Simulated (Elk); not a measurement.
# ZnS: the cost of one run

Method: DFT TB-mBJ, all-electron APW+lo, scalar-relativistic unless said, in Elk 11.2.3 (patched build).

The COD entry's cell or inner coordinates are ideal or old and differ from later refinements, so a difference from it is no clean test against experiment.

1 further run of the same task is left out (it didn't finish).

## Step 1: The starting structure

The structure is cubic, space group F-43m (No. 216). The conventional cell has a = 5.404 Å, b = 5.404 Å, c = 5.404 Å, α = 90.00°, β = 90.00°, γ = 90.00°. Zn (site symmetry -43m) has 4 S at 2.34 Å as nearest neighbours. Around S (site symmetry -43m) lie 4 Zn at 2.34 Å.

As a file:

```
CELL_PARAMETERS angstrom
0.00000 2.70200 2.70200
2.70200 0.00000 2.70200
2.70200 2.70200 0.00000
ATOMIC_POSITIONS crystal
Zn 0.75000 0.75000 0.75000
S 0.00000 0.00000 0.00000
```

Cartesian axes are those of the input's lattice vectors. The structure goes back to a database entry.

## Step 2: TB-mBJ in place of PBEsol, ground state, Elk

Input file elk.in:

```
tasks
  0

xctype
  100 208 12

rgkmax
  7.5

gmaxvr
  14.0

lmaxapw
  9

lmaxo
  7

lmaxi
  2

nrmtscf
  1.5

lradstp
  4

nempty
  5

epspot
  0.6

epsengy
  1e-07

maxscl
  120

swidth
  0.001

mixtype
  1

beta0
  0.15

sppath
  './'

avec
  0.00000000000 5.10603998874 5.10603998874
  5.10603998874 0.00000000000 5.10603998874
  5.10603998874 5.10603998874 0.00000000000

atoms
  2
  'Zn.in'
  1
  0.750000000000 0.750000000000 0.750000000000   0.000 0.000 0.000
  'S.in'
  1
  0.000000000000 0.000000000000 0.000000000000   0.000 0.000 0.000

ngridk
  8 8 8
```

The species files are Elk's own, with muffin-tin radii of S 1.94, Zn 2.12 bohr and local orbitals added for S d.

Launch:

```bash
OMP_NUM_THREADS=1 elk
```

What time and memory should one allow on 1 thread of Arm Neoverse N1, shared host?

About 2 min, with a peak of 0.07 GiB.
